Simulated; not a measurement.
# LaSb12Os4: elastic constants, part 2 of 3

Aim: for LaSb12Os4, relax the cell, tighten the relaxation for response calculations and get the elastic tensor.

DFT PBEsol, scalar-relativistic, plane waves, PAW. Earlier steps stand in the parts before.

**4. A stricter relaxation, with the smearing for a metal**

Response functions are second derivatives at a minimum, so forces and stress are first brought close to zero on the mesh and occupations that the response runs use.

input.yaml

```yaml
crystal:
  lattice:
    - [-4.652978173, 4.652978173, 4.652978173]
    - [4.652978173, -4.652978173, 4.652978173]
    - [4.652978173, 4.652978173, -4.652978173]
  atoms:
    - { symbol: La, position: [0.0, 0.0, 0.0] }
    - { symbol: Sb, position: [0.3403820883, 0.1572874554, 0.4976695436] }
    - { symbol: Sb, position: [0.6596179117, 0.8427125446, 0.5023304564] }
    - { symbol: Sb, position: [0.6596179117, 0.1572874554, 0.8169053671] }
    - { symbol: Sb, position: [0.3403820883, 0.8427125446, 0.1830946329] }
    - { symbol: Sb, position: [0.1830946329, 0.3403820883, 0.8427125446] }
    - { symbol: Sb, position: [0.8169053671, 0.6596179117, 0.1572874554] }
    - { symbol: Sb, position: [0.5023304564, 0.6596179117, 0.8427125446] }
    - { symbol: Sb, position: [0.4976695436, 0.3403820883, 0.1572874554] }
    - { symbol: Sb, position: [0.8427125446, 0.5023304564, 0.6596179117] }
    - { symbol: Sb, position: [0.1572874554, 0.4976695436, 0.3403820883] }
    - { symbol: Sb, position: [0.8427125446, 0.1830946329, 0.3403820883] }
    - { symbol: Sb, position: [0.1572874554, 0.8169053671, 0.6596179117] }
    - { symbol: Os, position: [0.0, 0.0, 0.5] }
    - { symbol: Os, position: [0.5, 0.5, 0.5] }
    - { symbol: Os, position: [0.0, 0.5, 0.0] }
    - { symbol: Os, position: [0.5, 0.0, 0.0] }
basis:
  ecutwfc: 420
kpoints:
  mp_grid: { grid: [6, 6, 6] }
hamiltonian:
  xc: pbesol
scf:
  occupations: { method: fermi_dirac, width: 0.15 }
output:
  forces: true
  stress: true
  eigenvalues: true
relax:
  adjacent_minimum: "off"
  f_tol: 0.001
  max_steps: 60
  cell: { stress_tol: 0.01 }
```

Run with:

```bash
dft run input.yaml --threads 8 --pin off --max-ram 22528MiB --backend cpu --events-out ev --progress --plain --runs-dir out
```

Log:

```text
Warning: RAYON_NUM_THREADS=8 ignored (pool sized by the plan → 8); use --threads N
band count auto-derived: 156 (N_el = 255.0; filled up to band 128; 153 by the electrons, moments and atoms)
Engine: dft, x86_64-unknown-linux-gnu
Pseudopotentials: kind: paw
Pseudopotential: La, paw, valence charge 11, recommended cutoff 420 eV (normal), La.paw
Pseudopotential: Sb, paw, valence charge 15, recommended cutoff 420 eV (normal), Sb.paw
Pseudopotential: Os, paw, valence charge 16, recommended cutoff 420 eV (normal), Os.paw
Functional definition: PBEsol
  exchange = pbesol_x
  correlation = pbesol_c
Crystal: 17 atoms, lattice volume = 402.952 Å³
Basis set: ecut = 420 eV, 7803 PW (Γ), exchange–correlation on 108×108×108 points (8 copies of the dense FFT grid, shifted against one another)
Bands: 156, of which v1, the nominal top of the filled ones, is band 128 counted from 1 (127 counted from 0)
Symmetry: 24 space group operations
Space group: Im-3 (ITA 204), of the structure as read, at distance tolerance 7.4e-5 Å
k-points: 18 of 216
Non-local potential: La, projectors of the file, l = 0: 3, l = 1: 2, l = 2: 2, l = 3: 3
Non-local potential: Sb, projectors of the file, l = 0: 2, l = 1: 2, l = 2: 2, l = 3: 2
Non-local potential: Os, projectors of the file, l = 0: 3, l = 1: 2, l = 2: 2, l = 3: 1
PAW form: soft (Blöchl's): semilocal exchange-correlation on the pseudo side does not see the compensation charge
PAW frozen core: La, regenerated for the run's functional, and the local potential with it (the file was generated under x = pbe(κ = 0.804, μ = 0.2195149727645171), c = pbe(β = 0.06672455060314922))
PAW frozen core: Sb, regenerated for the run's functional, and the local potential with it (the file was generated under x = pbe(κ = 0.804, μ = 0.2195149727645171), c = pbe(β = 0.06672455060314922))
PAW frozen core: Os, regenerated for the run's functional, and the local potential with it (the file was generated under x = pbe(κ = 0.804, μ = 0.2195149727645171), c = pbe(β = 0.06672455060314922))
PAW one-centre angular grid: La, 590 points (default); XC on 64 Gauss nodes
PAW one-centre angular grid: Sb, 590 points (default); XC on 64 Gauss nodes
PAW one-centre angular grid: Os, 590 points (default); XC on 64 Gauss nodes
Initial density: superposition of atomic densities (neutral atoms: chi_scale 0, normalization atom), corrected by the library's trained network
Initial wavefunctions: pseudopotential atomic-orbital guess
Functional: x = pbesol(κ = 0.804, μ = 0.12345679012345678), c = pbesol(β = 0.046)
SCF iter   1: F=—  HF=-128066.300416 eV  |F-HF|=—  |Δ(HF+E_count)|=         —  Δρ=4.41e-3  dr2=7.60e-2  ethr=1.77e-3  ⟨swp⟩=6.3  Hψ=10344  notcnv=0
preconditioner: auto → Kerker (q_TF=auto, 2.528 Å⁻¹)  [metal: Δε(μ)=0.175 eV  Ē_g=7.574 eV  σ=0.150 eV  W_gap=0.28  n_scr=134 (ndim 8)  ℏωp=18.6 eV  f_vac=0.000  D(μ)=5.35/eV (n_scr^D=18)]
SCF iter   2: F=—  HF=-128066.289723 eV  |F-HF|=—  |Δ(HF+E_count)|=   1.07e-2  Δρ=2.25e-3  dr2=2.04e-2  ethr=2.98e-5  ⟨swp⟩=2.2  Hψ=4359  notcnv=0
SCF iter   3: F=—  HF=-128066.287030 eV  |F-HF|=—  |Δ(HF+E_count)|=   2.69e-3  Δρ=3.92e-4  dr2=7.87e-4  ethr=8.01e-6  ⟨swp⟩=2.2  Hψ=4806  notcnv=0
SCF iter   4: F=—  HF=-128066.287029 eV  |F-HF|=—  |Δ(HF+E_count)|=   1.11e-6  Δρ=1.07e-4  dr2=6.42e-5  ethr=3.09e-7  ⟨swp⟩=2.0  Hψ=4800  notcnv=0
SCF iter   5: F=—  HF=-128066.286929 eV  |F-HF|=—  |Δ(HF+E_count)|=   9.97e-5  Δρ=3.82e-5  dr2=6.30e-6  ethr=2.52e-8  ⟨swp⟩=2.0  Hψ=4802  notcnv=0
SCF iter   6: F=—  HF=-128066.286929 eV  |F-HF|=—  |Δ(HF+E_count)|=   5.04e-7  Δρ=1.04e-5  dr2=5.92e-7  ethr=2.47e-9  ⟨swp⟩=2.0  Hψ=4800  notcnv=0
SCF iter   7: F=-128066.286929 eV  HF=-128066.286929 eV  |F-HF|=2.72e-8  |Δ(HF+E_count)|=   4.54e-8  Δρ=2.91e-6  dr2=7.24e-8  ethr=3.92e-11  ⟨swp⟩=7.1  Hψ=11830  notcnv=0
SCF 1 converged in 7 iterations: F = -128066.286929 eV  dr2 = 7.24e-8
relax step   1: F+E_penalty+E_count = -128066.28692895 eV  Δ(F+E_penalty+E_count) = +0.000e0 eV  max|allowed force component| = 4.129e-2 eV/Å  Δτ_max = 0.0000 Å  P = +0.098 GPa  Ω = 402.952 Å³  (7 SCF iters, dr2 threshold 1.00e-7 eV, accepted)
[... 14 lines left out ...]
relax step   2: F+E_penalty+E_count = -128066.26369708 eV  Δ(F+E_penalty+E_count) = +2.323e-2 eV  max|allowed force component| = 1.509e-1 eV/Å  Δτ_max = 0.0250 Å  P = -0.367 GPa  Ω = 405.415 Å³  energy of the carried Pulay correction = -7.803e-4 eV  (7 SCF iters, dr2 threshold 1.07e-7 eV, rejected (line search))
[... 14 lines left out ...]
relax step   3: F+E_penalty+E_count = -128066.28849006 eV  Δ(F+E_penalty+E_count) = -1.561e-3 eV  max|allowed force component| = 2.395e-3 eV/Å  Δτ_max = 0.0054 Å  P = -0.007 GPa  Ω = 403.469 Å³  energy of the carried Pulay correction = -1.643e-4 eV  (10 SCF iters, accepted)
[... 11 lines left out ...]
relax step   4: F+E_penalty+E_count = -128066.28850057 eV  Δ(F+E_penalty+E_count) = -1.051e-5 eV  max|allowed force component| = 7.442e-4 eV/Å  Δτ_max = 0.0003 Å  P = -0.006 GPa  Ω = 403.448 Å³  energy of the carried Pulay correction = -1.575e-4 eV  (6 SCF iters, dr2 threshold 3.59e-10 eV, accepted)
[... 17 lines left out ...]
relax step   5: F+E_penalty+E_count = -128066.28868008 eV  Δ(F+E_penalty+E_count) = -1.795e-4 eV  max|allowed force component| = 7.443e-4 eV/Å  Δτ_max = 0.0000 Å  P = -0.006 GPa  Ω = 403.448 Å³  stress off target by 6.37e-3 GPa  SCF on the basis re-selected at this cell (its energy is not comparable with the rows above)  (10 SCF iters)
basis re-selected at this cell: Δ(F+E_penalty+E_count) = -1.795e-4 eV, ΔP = -0.000 GPa vs the last step (what re-selecting the basis moved, of the pressure what is left beyond the Pulay correction that the steps carried, after the strain that the cell walked since its last selection, with what the two solves' SCF thresholds leave and, on support functions, any second-order correction that the steps lacked; it is no measure of the basis error at this ecutwfc). This SCF's stress stands 6.37e-3 GPa from its target on what of the cell is left free (relax.cell.stress_tol is 1.00e-2 GPa) and its largest allowed force component is 7.44e-4 eV/Å (relax.f_tol is 1.00e-3 eV/Å): within both
SCF converged after 10 iterations
Free energy (F): -128066.288680 eV
Harris-Foulkes:  -128066.288680 eV  (|F-HF|=2.91e-11)
Internal energy: -128065.852900 eV  (E = F + TS)
E sigma→0 (E₀):  -128066.070790 eV
Entropy (-TS):   -0.435780 eV (-25.634 meV/atom)
Fermi energy:    13.249813 eV
--- Per-component energies (eV) ---
  E_band       = -2366.069603
  E_kinetic    = 4958.585113
  E_local      = -23839.067547  (includes V_loc(G=0)·N_el)
  E_nonlocal   = 4493.020154
  E_hartree    = 10679.812180
  E_xc         = -2856.749505
  E_vxc        = -2452.788491  (∫ρ·V_xc dr)
  E_paw        = -94870.235817  (= ΣΔE_a)
  E_vpaw       = -6885.442888  (= ΣTr[D̂ρ^β])
  E_aug_tail   = -0.000303  (compensation charges beyond the density's cutoff)
  E_ewald      = -26636.360701
  E_core_change = 5.143526  (= ΣΔE_core)
  E_smearing   = -0.435780  (= −TS)
  E_closure    = -0.000000  (closes the sum)
  Σ components = -128066.288680   (vs F -128066.288680, Δ=0.00e0)
--- Forces (eV/Å), atoms counted from 1 ---
  atom   1  La     0.00000000    -0.00000000     0.00000000
  atom   2  Sb     0.00067931    -0.00074432    -0.00000000
  atom   3  Sb    -0.00067931     0.00074432     0.00000000
  atom   4  Sb     0.00067931     0.00074432    -0.00000000
  atom   5  Sb    -0.00067931    -0.00074432    -0.00000000
  atom   6  Sb     0.00000000    -0.00067931    -0.00074432
  atom   7  Sb    -0.00000000     0.00067931     0.00074432
  atom   8  Sb     0.00000000    -0.00067931     0.00074432
  atom   9  Sb    -0.00000000     0.00067931    -0.00074432
  atom  10  Sb     0.00074432    -0.00000000    -0.00067931
  atom  11  Sb    -0.00074432    -0.00000000     0.00067931
  atom  12  Sb    -0.00074432    -0.00000000    -0.00067931
  atom  13  Sb     0.00074432     0.00000000     0.00067931
  atom  14  Os     0.00000000    -0.00000000    -0.00000000
  atom  15  Os     0.00000000    -0.00000000     0.00000000
  atom  16  Os     0.00000000     0.00000000    -0.00000000
  atom  17  Os     0.00000000    -0.00000000     0.00000000
  max |Σ_I F_I| component: 5.75e-18 eV/Å
--- Stress (GPa, compression-positive) ---
       -0.006367      -0.000000      -0.000000
       -0.000000      -0.006367      -0.000000
       -0.000000       0.000000      -0.006367
  P = ⅓ Tr σ = -0.0064 GPa (-0.064 kbar)
--- Band table (eV; the first three rows and the last of 18) ---
  k-point 0: bands = ["-71.8732", "-71.8732", "-71.8732", "-71.8732", "-31.3701", "-31.3701", "-31.3701", "-31.3689", "-31.3689", "-31.3689", "-31.3678", "-31.3678", "-31.3651", "-31.3651", "-31.3651", "-31.3644", "-19.7646", "-15.4326", "-15.4326", "-15.4211", "-15.3760", "-15.3760", "-15.3709", "-15.3709", "-15.3709", "-15.3651", "-15.3483", "-15.3483", "-15.3483", "-15.3269", "-15.3269", "-15.3269", "-15.3151", "-15.3151", "-15.3151", "-15.2925", "-15.2925", "-15.2925", "-15.2878", "-15.2878", "-15.2878", "-15.2852", "-15.2852", "-15.2825", "-15.2825", "-15.2825", "-15.2766", "-15.2754", "-15.2754", "-15.2754", "-15.2699", "-15.2699", "-15.2699", "-15.2515", "-15.2515", "-15.2515", "-15.2374", "-15.2374", "-15.2356", "-15.2301", "-15.2301", "-15.2301", "-15.2272", "-15.2218", "-15.2218", "-15.2218", "-15.2199", "-15.2199", "-15.2103", "-15.2103", "-15.2103", "-15.2041", "-15.2041", "-15.2041", "-15.2037", "-15.2037", "-15.2037", "-3.5216", "-3.5216", "-3.5216", "0.9591", "2.9810", "2.9810", "3.9587", "3.9587", "3.9587", "4.2892", "4.2892", "4.2892", "4.3874", "4.3874", "4.3874", "7.9127", "8.0220", "8.0220", "8.7188", "8.7188", "8.7188", "9.6319", "9.6319", "9.6319", "9.8053", "10.0221", "10.0221", "10.0221", "10.9045", "10.9045", "11.0112", "11.0112", "11.0112", "11.3759", "11.3759", "11.3759", "11.4344", "11.4344", "11.4344", "11.9518", "11.9518", "11.9518", "11.9900", "11.9900", "11.9900", "12.6036", "12.6036", "12.8294", "12.8294", "13.4334", "13.5963", "14.4204", "14.4204", "14.4204", "14.7029", "14.7029", "14.7508", "14.7508", "14.7508", "14.9806", "14.9806", "14.9806", "15.2120", "15.2874", "15.2874", "15.2874", "15.3886", "15.3886", "15.3886", "16.7156", "16.7156", "16.7156", "17.2187", "17.2187", "17.3038", "17.6458", "17.6458", "17.6458", "18.5093"]
[... 3 lines left out ...]
--- Relaxed structure (4 steps of the walk, 3 accepted, 1 SCFs on fresh bases) ---
  F+E_penalty+E_count = -128066.28868008 eV   max|allowed force component| = 7.443e-4 eV/Å   (the final SCF, on the basis selected at the relaxed cell)
  cell:  # Å, volume = 403.4479 Å³
    - [-4.654886974327758, 4.654886974327758, 4.654886974327758]
    - [4.654886974327758, -4.654886974327758, 4.654886974327758]
    - [4.654886974327758, 4.654886974327758, -4.654886974327758]
  atoms:
    - { symbol: La, position: [-1.6447942632074818e-20, -5.482647544024947e-21, -3.76158192263132e-36] }
    - { symbol: Sb, position: [0.3399091889532345, 0.15698804251847473, 0.4968972314717093] }
    - { symbol: Sb, position: [0.6600908110467654, 0.8430119574815254, 0.5031027685282907] }
    - { symbol: Sb, position: [0.6600908110467654, 0.15698804251847473, 0.8170788535652401] }
    - { symbol: Sb, position: [0.3399091889532346, 0.8430119574815254, 0.18292114643475987] }
    - { symbol: Sb, position: [0.18292114643475987, 0.3399091889532346, 0.8430119574815254] }
    - { symbol: Sb, position: [0.81707885356524, 0.6600908110467653, 0.15698804251847473] }
    - { symbol: Sb, position: [0.5031027685282907, 0.6600908110467654, 0.8430119574815254] }
    - { symbol: Sb, position: [0.4968972314717093, 0.3399091889532345, 0.15698804251847473] }
    - { symbol: Sb, position: [0.8430119574815254, 0.5031027685282907, 0.6600908110467654] }
    - { symbol: Sb, position: [0.15698804251847473, 0.4968972314717093, 0.3399091889532345] }
    - { symbol: Sb, position: [0.8430119574815254, 0.18292114643475985, 0.3399091889532345] }
    - { symbol: Sb, position: [0.15698804251847476, 0.8170788535652401, 0.6600908110467654] }
    - { symbol: Os, position: [0.0, 0.0, 0.5] }
    - { symbol: Os, position: [0.5, 0.5, 0.5] }
    - { symbol: Os, position: [0.0, 0.5, 0.0] }
    - { symbol: Os, position: [0.5, 0.0, 0.0] }
```

Run time: 1.9 min. Hardware: 8 threads of Intel Xeon at 2.50GHz (Skylake/Cascade Lake), shared host; peak memory 3 GiB.

The steps of the relaxation:

| step | energy from step 1 (eV/cell) | largest force component (eV/Å) | pressure (GPa) | volume (Å³) |
| --- | --- | --- | --- | --- |
| 1 | 0.0000 | 0.0413 | 0.10 | 402.95 |
| 2 | 0.0232 | 0.1509 | -0.37 | 405.42 |
| 3 | -0.0016 | 0.0024 | -0.01 | 403.47 |
| 4 | -0.0016 | 0.0007 | -0.01 | 403.45 |
| 5 | -0.0018 | 0.0007 | -0.01 | 403.45 |

Step 1 is the start. Step 5 repeats the geometry before it on a plane-wave basis chosen anew for that cell, so its energy need not be comparable with the rows above. Step 2 was tried and not accepted.

Lengths and angles in the start's conventional setting:

|  | before | after | change |
| --- | --- | --- | --- |
| a (Å) | 9.306 | 9.310 | 0.0 % |
| b (Å) | 9.306 | 9.310 | 0.0 % |
| c (Å) | 9.306 | 9.310 | 0.0 % |
| volume (Å³/atom) | 23.70 | 23.73 | +0.1 % |
| shortest distance (Å) | 2.620 | 2.621 | 0.0 % |
| space group (0.01 Å) | Im-3 | Im-3 | same |

Forces and stress were held to the start's 24 operations: a distortion of lower symmetry was not tested.

(Continued in part 3 of 3.)
